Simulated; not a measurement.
# In2Se3: P on a In site

Aim: put P on a In site into a supercell of In2Se3 (P-1 host), relax it, and see where its spin, its levels and any extra charge sit.

Program: an electronic-structure code. Level of theory: DFT PBE, scalar-relativistic, plane waves, PAW. These are calculated values, not measurements.

### 1 Starting point

It takes space group P-1 (No. 2, triclinic). The conventional cell has a = 3.975 Å, b = 3.976 Å, c = 9.864 Å, α = 89.81°, β = 89.90°, γ = 60.03°. Around In (site symmetry 1) lie 6 Se at 2.65 to 2.96 Å. Se (site symmetry -1) is surrounded by 6 In at 2.96 Å. Se (site symmetry 1) is surrounded by 3 In at 2.65 Å.

Cell or atoms stand a little off a more symmetric structure (P-3m1 at a tolerance of 0.3 Å), so results at this geometry aren't those of that ideal crystal.

Coordinates:

```
In Se
1.0
    -3.97862    6.88806    0.00000
     2.00254    3.47236    9.86408
    11.92301    6.88806    0.00000
In Se
16 24
Cartesian
  3.9843 11.5059 7.9936
  1.9982 8.0619 7.9936
  5.9736 8.0619 7.9936
  3.9875 4.6179 7.9936
  9.9458 14.9500 7.9936
  7.9597 11.5059 7.9936
  11.9351 11.5059 7.9936
  9.9490 8.0619 7.9936
  -0.0021 9.1866 1.8705
  -1.9882 5.7425 1.8705
  1.9872 5.7425 1.8705
  0.0011 2.2985 1.8705
  5.9594 12.6306 1.8705
  3.9733 9.1866 1.8705
  7.9487 9.1866 1.8705
  5.9626 5.7425 1.8705
  0.0000 0.0000 0.0000
  -1.9893 3.4440 0.0000
  5.9615 3.4440 0.0000
  -0.0032 6.8881 0.0000
  3.9722 6.8881 0.0000
  1.9861 3.4440 0.0000
  5.9583 10.3321 0.0000
  7.9476 6.8881 0.0000
  -1.9900 8.0378 3.1925
  -0.0007 4.5938 3.1925
  3.9715 11.4819 3.1925
  1.9854 8.0378 3.1925
  5.9608 8.0378 3.1925
  3.9747 4.5938 3.1925
  7.9469 11.4819 3.1925
  9.9362 8.0378 3.1925
  0.0107 9.2106 6.6715
  2.0000 5.7666 6.6715
  5.9722 12.6547 6.6715
  3.9861 9.2106 6.6715
  7.9615 9.2106 6.6715
  5.9754 5.7666 6.6715
  9.9476 12.6547 6.6715
  11.9369 9.2106 6.6715
```

The runs take a perfect supercell of 40 atoms; the defect goes to fractional position (0.798, 0.810, 0.464).

### 2 The perfect supercell

The input, input.yaml:

```yaml
crystal:
  lattice:
    - [-3.97862, 6.888062, -1.0e-06]
    - [2.002539, 3.472365, 9.864078]
    - [11.923015, 6.888063, 0.0]
  atoms:
    - { symbol: In, position: [0.797662, 0.81037, 0.464238] }
    - { symbol: In, position: [0.547662, 0.81037, 0.214238] }
    - { symbol: In, position: [0.297662, 0.81037, 0.464238] }
    - { symbol: In, position: [0.047662, 0.81037, 0.214238] }
    - { symbol: In, position: [0.797662, 0.81037, 0.964238] }
    - { symbol: In, position: [0.547662, 0.81037, 0.714238] }
    - { symbol: In, position: [0.297662, 0.81037, 0.964238] }
    - { symbol: In, position: [0.047662, 0.81037, 0.714238] }
    - { symbol: In, position: [0.952338, 0.18963, 0.285762] }
    - { symbol: In, position: [0.702338, 0.18963, 0.035762] }
    - { symbol: In, position: [0.452338, 0.18963, 0.285762] }
    - { symbol: In, position: [0.202338, 0.18963, 0.035762] }
    - { symbol: In, position: [0.952338, 0.18963, 0.785762] }
    - { symbol: In, position: [0.702338, 0.18963, 0.535762] }
    - { symbol: In, position: [0.452338, 0.18963, 0.785762] }
    - { symbol: In, position: [0.202338, 0.18963, 0.535762] }
    - { symbol: Se, position: [0.0, 0.0, 0.0] }
    - { symbol: Se, position: [0.5, 0.0, 0.0] }
    - { symbol: Se, position: [0.0, 0.0, 0.5] }
    - { symbol: Se, position: [0.75, 0.0, 0.25] }
    - { symbol: Se, position: [0.5, 0.0, 0.5] }
    - { symbol: Se, position: [0.25, 0.0, 0.25] }
    - { symbol: Se, position: [0.75, 0.0, 0.75] }
    - { symbol: Se, position: [0.25, 0.0, 0.75] }
    - { symbol: Se, position: [0.918523, 0.323654, 0.085242] }
    - { symbol: Se, position: [0.418523, 0.323654, 0.085242] }
    - { symbol: Se, position: [0.918523, 0.323654, 0.585242] }
    - { symbol: Se, position: [0.668523, 0.323654, 0.335242] }
    - { symbol: Se, position: [0.418523, 0.323654, 0.585242] }
    - { symbol: Se, position: [0.168523, 0.323654, 0.335242] }
    - { symbol: Se, position: [0.668523, 0.323654, 0.835242] }
    - { symbol: Se, position: [0.168523, 0.323654, 0.835242] }
    - { symbol: Se, position: [0.831477, 0.676346, 0.164758] }
    - { symbol: Se, position: [0.331477, 0.676346, 0.164758] }
    - { symbol: Se, position: [0.831477, 0.676346, 0.664758] }
    - { symbol: Se, position: [0.581477, 0.676346, 0.414758] }
    - { symbol: Se, position: [0.331477, 0.676346, 0.664758] }
    - { symbol: Se, position: [0.081477, 0.676346, 0.414758] }
    - { symbol: Se, position: [0.581477, 0.676346, 0.914758] }
    - { symbol: Se, position: [0.081477, 0.676346, 0.914758] }
basis:
  ecutwfc: 420
  fft_grid_basis: typed
kpoints:
  mp_grid: { grid: [2, 1, 1] }
hamiltonian:
  xc: pbe
  pseudopotentials: { kind: paw }
scf:
  occupations: { method: gaussian, width: 0.05 }
output:
  forces: true
  stress: false
  eigenvalues: true
  bader: false
  write_density: true
  volumetric_format: npy
```

Started as:

```console
> dft run input.yaml --threads 8 --pin off --max-ram 16384MiB --backend cpu --events-out ev --progress --plain --runs-dir out
```

The program printed, shortened:

```text
Warning: RAYON_NUM_THREADS=8 ignored (pool sized by the plan → 8); use --threads N
[...]
Pseudopotentials: kind: paw
Pseudopotential: In, paw, valence charge 13, recommended cutoff 420 eV (normal), In.paw
Pseudopotential: Se, paw, valence charge 16, recommended cutoff 420 eV (normal), Se.paw
Functional definition: PBE
[...]
Crystal: 40 atoms, lattice volume = 1080.427 Å³
Basis set: ecut = 420 eV, 21121 PW (Γ), exchange–correlation on 108×144×192 points (8 copies of the dense FFT grid, shifted against one another)
Bands: 356, of which v1, the nominal top of the filled ones, is band 296 counted from 1 (295 counted from 0)
Symmetry: 16 space group operations
[...]
SCF converged after 9 iterations
Free energy (F): -220841.773763 eV
[...]
E sigma→0 (E₀):  -220841.773723 eV
Entropy (-TS):   -0.000080 eV (-0.002 meV/atom)
Fermi energy:    7.216943 eV
[...]
--- Forces (eV/Å), atoms counted from 1 ---
  atom   1  In     0.01142633    -0.00825725     0.17995842
  atom   2  In     0.01142633    -0.00825725     0.17995842
  atom   3  In     0.01142633    -0.00825725     0.17995842
  atom   4  In     0.01142633    -0.00825725     0.17995842
  atom   5  In     0.01142633    -0.00825725     0.17995842
  atom   6  In     0.01142633    -0.00825725     0.17995842
  atom   7  In     0.01142633    -0.00825725     0.17995842
  atom   8  In     0.01142633    -0.00825725     0.17995842
[...]
--- Band table (eV) ---
[...]
```

Run time: 10 s. Hardware: 8 threads of Intel Xeon Platinum 8259CL at 2.50GHz (Skylake/Cascade Lake), shared host; peak memory 3.6 GiB.

(Part 1 of 4 ends here.)
